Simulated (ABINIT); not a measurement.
Here is an ABINIT 10.8.3 (patched build) calculation.

The input run.abi:

```
ndtset 7
scalecart1 3*0.9795861087
scalecart2 3*0.9864848297
scalecart3 3*0.9932883884
scalecart4 3*1.0000000000
scalecart5 3*1.0066227096
scalecart6 3*1.0131594038
scalecart7 3*1.0196128224

pp_dirpath "./"
pseudos "Te.LDA_PW-JTH.xml, Sn.LDA_PW-JTH.xml"

acell 3*1.0 Angstrom
rprim
     4.8656220000     0.0000000000     0.0000000000
     0.0000000000     4.8656220000     0.0000000000
     0.0000000000     0.0000000000     4.8656220000
ntypat 2
znucl 52 50
natom 4
typat 1 2 2 2
xred
     0.0000000000     0.0000000000     0.0000000000
     0.0000000000     0.5000000000     0.5000000000
     0.5000000000     0.0000000000     0.5000000000
     0.5000000000     0.5000000000     0.0000000000

ecut 22.0
pawecutdg 44.0

kptopt 1
ngkpt 6 6 6
nshiftk 1
shiftk 0.0 0.0 0.0

ixc 7

nband 29
occopt 3
tsmear 0.00183747

nstep 100
tolvrs 1.0e-9

iomode 3
prtwf 0
prtden 0
prteig 0
prtebands 0
enunit 1
```

Potentials or basis: JTH PAW LDA v2.0.

Launch:

```bash
$ mpirun --bind-to none -np 4 abinit run.abi > log 2>&1
```

Question: What does it give for the bulk modulus?

Answer: 60 GPa (rough).

Question: Predict the equilibrium volume.

Answer: 26.83 Å³/atom (rough: see the caveat).

Energy against volume, from the lowest point:
```tsv
volume (Å³/atom)	energy (meV/atom)
27.070	0.00
27.646	3.92
28.222	11.84
28.798	22.97
29.373	36.97
29.949	53.49
30.525	72.25
```

Caveat: pressures at fixed basis lie under the slope of the energies; the minimum lies near or beyond the end of the volumes run. Spin-orbit coupling is left out, which matters for the levels of Te.

Cost: the LDA equation of state behind this (4 atoms in its input) needed 86 s (wall time) on 4 MPI ranks of Intel Xeon 6975P-C (Granite Rapids). The host was shared with other jobs, which can slow a run.
